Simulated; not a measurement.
**GaAs (triplet): correlated methods under varied settings**

Aim: run GaAs (triplet) at one geometry under a spread of methods and options, and see what each costs and gives.

Program: an electronic-structure code, Gaussian basis. Level of theory: the settings change from run to run. These are calculated values, not measurements.

30 further runs of the same task are left out: 4 for a known fault of the program, 13 that didn't finish, 13 set aside as unsound or not needed.

## 1. The system

The geometry is a PBE0/def2-TZVPD stationary point (not a proven minimum) of the parent state, kept for this charge and spin. No spin-orbit coupling is included. The filled d shell of Ga, As may be among the frozen orbitals whatever the setting's name suggests; the logs give the count.

2 atoms, charge 0, spin multiplicity 3.

Atoms are counted from 1 here; the program's logs count them from 0.

Bond lengths: Ga1–As2 2.464 Å.

Coordinates:

```
Ga    0.0000    0.0000    0.0000
As    0.0000    0.0000    2.4641
```

## 2. HF/aug-cc-pVDZ

The input, in.yaml:

```yaml
crystal:
  periodic: [false, false, false]
  atoms:
    - {symbol: Ga, position_ang: [0.000000, 0.000000, 0.000000]}
    - {symbol: As, position_ang: [0.000000, 0.000000, 2.464100]}
basis:
  gaussian: {orbitals: aug-cc-pVDZ}
magnetization: {spin_polarized: false, initial_magnetization: 2}
hamiltonian: {xc: hf}
scf: {lower_state_search: light}
output: {forces: true, orbitals: {seedname: orbitals}}
```

Launch:

```
$ dft run in.yaml --threads 1 --pin off --events-out ev --progress --plain --max-ram 2393MiB
```

The program printed:

```text
Functional definition: HF
  name "HF"
  cite "Fock, Z. Phys. 61, 126 (1930) doi:10.1007/BF01340294"
  parent pbe
  exchange = exact_x
  correlation = 0
839 factors; integrals over basis functions are off by at most 5.7e-4 eV
mean field evaluation 1: about -113126.9872 eV, gradient 8.3e0 eV
mean field evaluation 2: about -113126.9863 eV, gradient 8.3e0 eV
mean field evaluation 4: about -113127.6303 eV, gradient 9.1e-1 eV
mean field evaluation 8: about -113127.6509 eV, gradient 5.9e-3 eV
mean field evaluation 16: about -113128.2302 eV, gradient 5.1e-2 eV
mean field evaluation 32: about -113127.6425 eV, gradient 8.7e-1 eV
mean field evaluation 64: about -113106.6239 eV, gradient 1.5e1 eV
mean field -113128.23021638 eV, -4157.3857793833 hartree, gradient 1.1e-5 eV, S^2 2.000000; 2 other end points of the search recorded, 0 dependent functions left out
the calculation of the forces begins
reference -113128.23021638 eV, -4157.3857793833 hartree; 33, 31 occupied and 39, 41 virtual orbitals, 839 factors
Total energy: -113128.23021638 eV, -4157.3857793833 hartree
Atom 0 at     0.000000     0.000000     0.000000 Å, force    -0.000000     0.000000    -0.933698 eV/Å
Atom 1 at     0.000000     0.000000     2.464100 Å, force     0.000000    -0.000000     0.933698 eV/Å
Dipole moment:     0.000000    -0.000000    -0.198194 e Å
```

It took 8.5 s on 1 thread of Arm Neoverse V1, shared host.

## 3. CISD/def2-SVPD

The input, in.yaml:

```yaml
crystal:
  periodic: [false, false, false]
  atoms:
    - {symbol: Ga, position_ang: [0.000000, 0.000000, 0.000000]}
    - {symbol: As, position_ang: [0.000000, 0.000000, 2.464100]}
basis:
  gaussian: {orbitals: def2-SVPD}
magnetization: {spin_polarized: false, initial_magnetization: 2}
correlation: {active_space: {ras: {orbitals: [3, 2, 43], electrons: 8, max_holes: 2, max_particles: 2}, fixed_orbitals: true}}
scf: {lower_state_search: full}
```

Launched as before.

The program printed, shortened:

```text
Functional definition: HF
  name "HF"
  cite "Fock, Z. Phys. 61, 126 (1930) doi:10.1007/BF01340294"
  parent pbe
[...]
720 factors; integrals over basis functions are off by at most 5.3e-4 eV
[...]
mean field -113115.50492690 eV, -4156.9181336206 hartree, gradient 1.5e-6 eV, S^2 2.000000; 15 other end points of the search recorded, 0 dependent functions left out
reference -113115.50492690 eV, -4156.9181336206 hartree; 33, 31 occupied and 43, 45 virtual orbitals, 720 factors
state -113119.17102323 eV, -4157.0528601756 hartree
Total energy: -113119.17102323 eV, -4157.0528601756 hartree
```

It took 13 s on 1 thread of Arm Neoverse V1, shared host.

From the report: 39,890 determinants.

## 4. BCCD on UHF/aug-cc-pVDZ

The input, in.yaml:

```yaml
crystal:
  periodic: [false, false, false]
  atoms:
    - {symbol: Ga, position_ang: [0.000000, 0.000000, 0.000000]}
    - {symbol: As, position_ang: [0.000000, 0.000000, 2.464100]}
basis:
  gaussian: {orbitals: aug-cc-pVDZ, point_charges: [{charge: -1.00, position_ang: [3.672, -0.787, -0.449]}]}
magnetization: {spin_polarized: true, initial_magnetization: 2}
correlation: {method: bccd, electrons: outside_noble_gas}
scf: {omitted_lower_state_checks: [cluster_reference]}
```

The command is unchanged.

The program printed, shortened:

```text
Functional definition: HF
  name "HF"
  cite "Fock, Z. Phys. 61, 126 (1930) doi:10.1007/BF01340294"
  parent pbe
[...]
839 factors; integrals over basis functions are off by at most 5.7e-4 eV
[...]
mean field -113128.86048792 eV, -4157.4089414353 hartree, gradient 3.0e-6 eV, S^2 2.030354; 9 other end points of the search recorded, 0 dependent functions left out
28 core orbitals not correlated: weight in the atoms' cores, before any rotation towards them, 0.999 or more for the frozen orbitals, at most 0.001 for the correlated occupied ones
reference -113128.86048792 eV, -4157.4089414353 hartree; 5, 3 occupied and 39, 41 virtual orbitals, 839 factors
second order -2.93999974 eV of doubles, -0.00000000 eV of singles
cycle   1  -3.48727731 eV  change   -5.5e-1 eV  update   7.4e-2
[...]
cycle  17  -3.71519408 eV  change   -6.0e-7 eV  update   4.9e-6
Total energy: -113132.57568200 eV, -4157.5454722994 hartree
Checks for a lower state left out: cluster_reference
```

Run time: 14 s. Hardware: 1 thread of Arm Neoverse V1, shared host.

From the report: ⟨S²⟩ of the determinant 2.030 (pure triplet: 2.00); correlation -3.7152 eV; largest double amplitude 0.04.

## 5. BCCD(T) on ROHF/aug-cc-pVDZ

The input, in.yaml:

```yaml
crystal:
  periodic: [false, false, false]
  atoms:
    - {symbol: Ga, position_ang: [0.000000, 0.000000, 0.000000]}
    - {symbol: As, position_ang: [0.000000, 0.000000, 2.464100]}
basis:
  gaussian: {orbitals: aug-cc-pVDZ}
magnetization: {spin_polarized: false, initial_magnetization: 2}
correlation: {method: bccd_t, electrons: outside_noble_gas}
accuracy: high
```

Same command.

The program printed, shortened:

```text
Functional definition: HF
  name "HF"
  cite "Fock, Z. Phys. 61, 126 (1930) doi:10.1007/BF01340294"
  parent pbe
[...]
1283 factors; integrals over basis functions are off by at most 4.5e-9 eV
[...]
mean field -113128.23026801 eV, -4157.3857812806 hartree, gradient 9.9e-9 eV, S^2 2.000000; 12 other end points of the search recorded, 0 dependent functions left out
[...]
determinant -113128.23026801 eV, -4157.3857812806 hartree, with singles and doubles -113132.10293859 eV, -4157.5280992995 hartree
determinant -113127.65097595 eV, -4157.3644926903 hartree, with singles and doubles -113131.84619357 eV, -4157.5186640940 hartree
determinant -113124.74086116 eV, -4157.2575479442 hartree, with singles and doubles -113128.95461494 eV, -4157.4124005394 hartree
determinant -113123.30802424 eV, -4157.2048921587 hartree, with singles and doubles -113127.98721905 eV, -4157.3768493961 hartree
determinant -113128.23026801 eV, -4157.3857812806 hartree, with singles and doubles -113132.09962402 eV, -4157.5279774915 hartree
determinant -113127.65097595 eV, -4157.3644926903 hartree, with singles and doubles -113131.84440363 eV, -4157.5185983151 hartree
28 core orbitals not correlated: weight in the atoms' cores, before any rotation towards them, 0.998 or more for the frozen orbitals, at most 0.001 for the correlated occupied ones
reference -113128.23026801 eV, -4157.3857812806 hartree; 5, 3 occupied and 39, 41 virtual orbitals, 1283 factors
second order -3.03721824 eV of doubles, -0.07148099 eV of singles
cycle   1  -3.86877096 eV  change    5.9e-4 eV  update   4.9e-3
[...]
cycle  20  -3.86692960 eV  change  -2.3e-10 eV  update  4.8e-10
perturbative correction -0.12504860 eV, -0.0045954514 hartree
Total energy: -113132.22224621 eV, -4157.5324837738 hartree
```

It took 39 s on 1 thread of Arm Neoverse V1, shared host; peak memory 0.3 GiB.

From the report: correlation -3.9920 eV; largest double amplitude 0.04.

## 6. BCCD on ROHF/aug-cc-pVDZ

The input, in.yaml:

```yaml
crystal:
  periodic: [false, false, false]
  atoms:
    - {symbol: Ga, position_ang: [0.000000, 0.000000, 0.000000]}
    - {symbol: As, position_ang: [0.000000, 0.000000, 2.464100]}
basis:
  gaussian: {orbitals: aug-cc-pVDZ, fitting: {mean_field: def2-universal-jkfit}}
magnetization: {spin_polarized: false, initial_magnetization: 2}
correlation: {method: bccd, electrons: outside_noble_gas, diis_vectors: 2}
scf: {omitted_lower_state_checks: [cluster_reference]}
```

The command is unchanged.

The program printed, shortened:

```text
Functional definition: HF
  name "HF"
  cite "Fock, Z. Phys. 61, 126 (1930) doi:10.1007/BF01340294"
  parent pbe
[...]
532 factors; integrals over basis functions are off by at most 2.3e-1 eV
[...]
mean field -113128.22701709 eV, -4157.3856618116 hartree, gradient 5.8e-7 eV, S^2 2.000000; 10 other end points of the search recorded, 0 dependent functions left out
28 core orbitals not correlated: weight in the atoms' cores, before any rotation towards them, 0.998 or more for the frozen orbitals, at most 0.001 for the correlated occupied ones
reference -113128.22701709 eV, -4157.3856618116 hartree; 5, 3 occupied and 39, 41 virtual orbitals, 532 factors
second order -3.03743079 eV of doubles, -0.07147845 eV of singles
cycle   1  -3.65482805 eV  change   -5.5e-1 eV  update   7.2e-2
[...]
cycle  13  -3.86785797 eV  change   -2.4e-6 eV  update   5.5e-6
Total energy: -113132.09487506 eV, -4157.5278029704 hartree
Checks for a lower state left out: cluster_reference
```

Run time: 9 s. Hardware: 1 thread of Arm Neoverse V1, shared host.

From the report: correlation -3.8679 eV; largest double amplitude 0.04.

## 7. CCSD(T) on ROHF/cc-pVTZ-DK

The input, in.yaml:

```yaml
crystal:
  periodic: [false, false, false]
  atoms:
    - {symbol: Ga, position_ang: [0.000000, 0.000000, 0.000000]}
    - {symbol: As, position_ang: [0.000000, 0.000000, 2.464100]}
basis:
  gaussian: {orbitals: cc-pVTZ-DK}
magnetization: {spin_polarized: false, initial_magnetization: 2}
correlation: {method: ccsd_t, electrons: outside_noble_gas}
output: {forces: true}
```

Same command.

The program printed, shortened:

```text
Functional definition: HF
  name "HF"
  cite "Fock, Z. Phys. 61, 126 (1930) doi:10.1007/BF01340294"
  parent pbe
[...]
575 factors; integrals over basis functions are off by at most 8.9e-4 eV
[...]
mean field -114321.51628031 eV, -4201.2382333943 hartree, gradient 1.6e-6 eV, S^2 2.000000; 12 other end points of the search recorded, 0 dependent functions left out
[...]
determinant -114321.51628031 eV, -4201.2382333943 hartree, with singles and doubles -114326.05372708 eV, -4201.4049814878 hartree
determinant -114320.97817192 eV, -4201.2184582761 hartree, with singles and doubles -114325.80145563 eV, -4201.3957106830 hartree
determinant -114318.07040572 eV, -4201.1115998390 hartree, with singles and doubles -114322.89321710 eV, -4201.2888348883 hartree
determinant -114316.36474324 eV, -4201.0489178990 hartree, with singles and doubles -114321.70346122 eV, -4201.2451121661 hartree
[...]
determinant -114320.97817192 eV, -4201.2184582761 hartree, with singles and doubles -114325.75439436 eV, -4201.3939812132 hartree
28 core orbitals not correlated: weight in the atoms' cores, before any rotation towards them, 0.998 or more for the frozen orbitals, at most 0.002 for the correlated occupied ones
reference -114321.51628031 eV, -4201.2382333943 hartree; 5, 3 occupied and 53, 55 virtual orbitals, 575 factors
second order -3.69338214 eV of doubles, -0.07508840 eV of singles
cycle   1  -4.48178724 eV  change    9.9e-8 eV  update   1.6e-6
[...]
cycle   4  -4.48178692 eV  change    3.6e-8 eV  update   1.3e-7
perturbative correction -0.18412346 eV, -0.0067664122 hartree
[...]
Total energy: -114326.18219069 eV, -4201.4097024382 hartree
Relativity: scalar
Atom 0 at     0.000000     0.000000     0.000000 Å, force     0.000000     0.000000    -0.896104 eV/Å
Atom 1 at     0.000000     0.000000     2.464100 Å, force    -0.000000    -0.000000     0.896104 eV/Å
Dipole moment:     0.000000     0.000000    -0.190165 e Å
```

Run time: 49 s. Hardware: 1 thread of Arm Neoverse V1, shared host; peak memory 0.31 GiB.

From the report: correlation -4.6659 eV; T1 0.021; largest double amplitude 0.04.

## 8. MP2 on ROHF/def2-SVP

The input, in.yaml:

```yaml
crystal:
  periodic: [false, false, false]
  atoms:
    - {symbol: Ga, position_ang: [0.000000, 0.000000, 0.000000]}
    - {symbol: As, position_ang: [0.000000, 0.000000, 2.464100]}
basis:
  gaussian: {orbitals: def2-SVP}
magnetization: {spin_polarized: false, initial_magnetization: 2}
correlation: {method: mp2, electrons: valence}
```

Same command.

The program printed, shortened:

```text
Functional definition: HF
  name "HF"
  cite "Fock, Z. Phys. 61, 126 (1930) doi:10.1007/BF01340294"
  parent pbe
[...]
634 factors; integrals over basis functions are off by at most 5.8e-4 eV
[...]
mean field -113115.43935729 eV, -4156.9157239817 hartree, gradient 1.6e-6 eV, S^2 2.000000; 13 other end points of the search recorded, 0 dependent functions left out
[...]
18 core orbitals not correlated: weight in the atoms' cores, before any rotation towards them, 1.000 or more for the frozen orbitals, at most 0.000 for the correlated occupied ones
reference -113115.43935729 eV, -4156.9157239817 hartree; 15, 13 occupied and 31, 33 virtual orbitals, 634 factors
second order -10.29123743 eV of doubles, -0.07546171 eV of singles
Total energy: -113125.80605643 eV, -4157.2966931484 hartree
```

Wall time 18 s (1 thread of Arm Neoverse V1, shared host).

## 9. CCSD on ROHF/def2-SVP

Edit in.yaml of step 8 so:

```diff
@@ -8,2 +8,2 @@
 magnetization: {spin_polarized: false, initial_magnetization: 2}
-correlation: {method: mp2, electrons: valence}
+correlation: {method: ccsd, electrons: outside_noble_gas, diis_vectors: 2}
```

The command is unchanged.

The program printed, shortened:

```text
Functional definition: HF
  name "HF"
  cite "Fock, Z. Phys. 61, 126 (1930) doi:10.1007/BF01340294"
  parent pbe
[...]
634 factors; integrals over basis functions are off by at most 5.8e-4 eV
[...]
mean field -113115.43935729 eV, -4156.9157239817 hartree, gradient 1.6e-6 eV, S^2 2.000000; 14 other end points of the search recorded, 0 dependent functions left out
[...]
determinant -113115.43935729 eV, -4156.9157239817 hartree, with singles and doubles -113119.24550547 eV, -4157.0555973477 hartree
determinant -113114.83387388 eV, -4156.8934728768 hartree, with singles and doubles -113118.95763861 eV, -4157.0450184356 hartree
determinant -113110.53329103 eV, -4156.7354293722 hartree, with singles and doubles -113115.14112815 eV, -4156.9047642630 hartree
determinant -113115.43935729 eV, -4156.9157239817 hartree, with singles and doubles -113119.23223508 eV, -4157.0551096698 hartree
determinant -113114.83387388 eV, -4156.8934728768 hartree, with singles and doubles -113118.94413030 eV, -4157.0445220144 hartree
28 core orbitals not correlated: weight in the atoms' cores, before any rotation towards them, 0.998 or more for the frozen orbitals, at most 0.001 for the correlated occupied ones
reference -113115.43935729 eV, -4156.9157239817 hartree; 5, 3 occupied and 31, 33 virtual orbitals, 634 factors
second order -2.97862543 eV of doubles, -0.06862289 eV of singles
cycle   1  -3.79287703 eV  change    7.6e-7 eV  update   3.2e-6
Total energy: -113119.23223432 eV, -4157.0551096417 hartree
```

It took 24 s on 1 thread of Arm Neoverse V1, shared host.

From the report: correlation -3.7929 eV; T1 0.022; largest double amplitude 0.06.

## 10. CCSDT(Q)/B on ROHF/def2-SVP

Edit in.yaml of step 9 so:

```diff
@@ -8,2 +8,2 @@
 magnetization: {spin_polarized: false, initial_magnetization: 2}
-correlation: {method: ccsd, electrons: outside_noble_gas, diis_vectors: 2}
+correlation: {method: ccsdt_q_b, electrons: outside_noble_gas}
```

The command is unchanged.

The program printed, shortened:

```text
Functional definition: HF
  name "HF"
  cite "Fock, Z. Phys. 61, 126 (1930) doi:10.1007/BF01340294"
  parent pbe
[...]
970 factors; integrals over basis functions are off by at most 1.0e-7 eV
[...]
mean field -113115.43941195 eV, -4156.9157259906 hartree, gradient 5.3e-7 eV, S^2 2.000000; 11 other end points of the search recorded, 0 dependent functions left out
[...]
determinant -113115.43941195 eV, -4156.9157259906 hartree, with singles and doubles -113119.24556076 eV, -4157.0555993794 hartree
determinant -113114.83392792 eV, -4156.8934748630 hartree, with singles and doubles -113118.95769106 eV, -4157.0450203630 hartree
determinant -113110.53335694 eV, -4156.7354317944 hartree, with singles and doubles -113115.14118459 eV, -4156.9047663371 hartree
determinant -113115.43941195 eV, -4156.9157259906 hartree, with singles and doubles -113119.23228870 eV, -4157.0551116403 hartree
determinant -113114.83392792 eV, -4156.8934748630 hartree, with singles and doubles -113118.94418059 eV, -4157.0445238624 hartree
28 core orbitals not correlated: weight in the atoms' cores, before any rotation towards them, 0.998 or more for the frozen orbitals, at most 0.001 for the correlated occupied ones
reference -113115.43941195 eV, -4156.9157259906 hartree; 5, 3 occupied and 31, 33 virtual orbitals, 970 factors
second order -2.97862593 eV of doubles, -0.06862304 eV of singles
cycle   1  -3.56896397 eV  change   -5.2e-1 eV  update   7.7e-2
[...]
cycle  18  -3.93036394 eV  change   -4.2e-7 eV  update   3.7e-7
perturbative correction -0.00657582 eV, -0.0002416569 hartree
Total energy: -113119.37635171 eV, -4157.0604058583 hartree
```

Run time: 36 s. Hardware: 1 thread of Arm Neoverse V1, shared host; peak memory 0.25 GiB.

From the report: correlation -3.9369 eV; T1 0.023; largest double amplitude 0.07.

## 11. All runs side by side

Where basis and cores are those of an earlier UCCSDT(Q)/aug-cc-pVDZ run (-113132.2636 eV), and the state is the same kind, the miss against it is given.

```tsv
level	correlated	functions	energy (eV)	from UCCSDT(Q) (meV)	time
HF/aug-cc-pVDZ		72	-113128.2302	4033.4	8.5 s
CISD/def2-SVPD	outside noble gas	76	-113119.1710		13 s
BCCD on UHF/aug-cc-pVDZ (beside a point charge)	outside noble gas	72	-113132.5757		14 s
BCCD(T) on ROHF/aug-cc-pVDZ	outside noble gas	72	-113132.2222	41.3	39 s
BCCD on ROHF/aug-cc-pVDZ	outside noble gas	72	-113132.0949	168.7	9 s
CCSD(T) on ROHF/cc-pVTZ-DK	outside noble gas	86	-114326.1822		49 s
MP2 on ROHF/def2-SVP	valence	64	-113125.8061		18 s
CCSD on ROHF/def2-SVP	outside noble gas	64	-113119.2322		24 s
CCSDT(Q)/B on ROHF/def2-SVP	outside noble gas	64	-113119.3764		36 s
```

## 12. What came out

```
quantity                             value
    runs                                 9
quickest             HF/aug-cc-pVDZ, 8.5 s
 slowest  CCSD(T) on ROHF/cc-pVTZ-DK, 49 s
```

In words: Total energies in different bases, with other cores or another treatment of relativity can't be set against each other. CCSD(T) on ROHF/cc-pVTZ-DK took 6 times as long as HF/aug-cc-pVDZ; the jobs differ in more than the method. Among the correlated runs with a miss given, it spans +41 to +169 meV. Hartree-Fock, CASSCF and CASCI lack dynamic correlation by design.
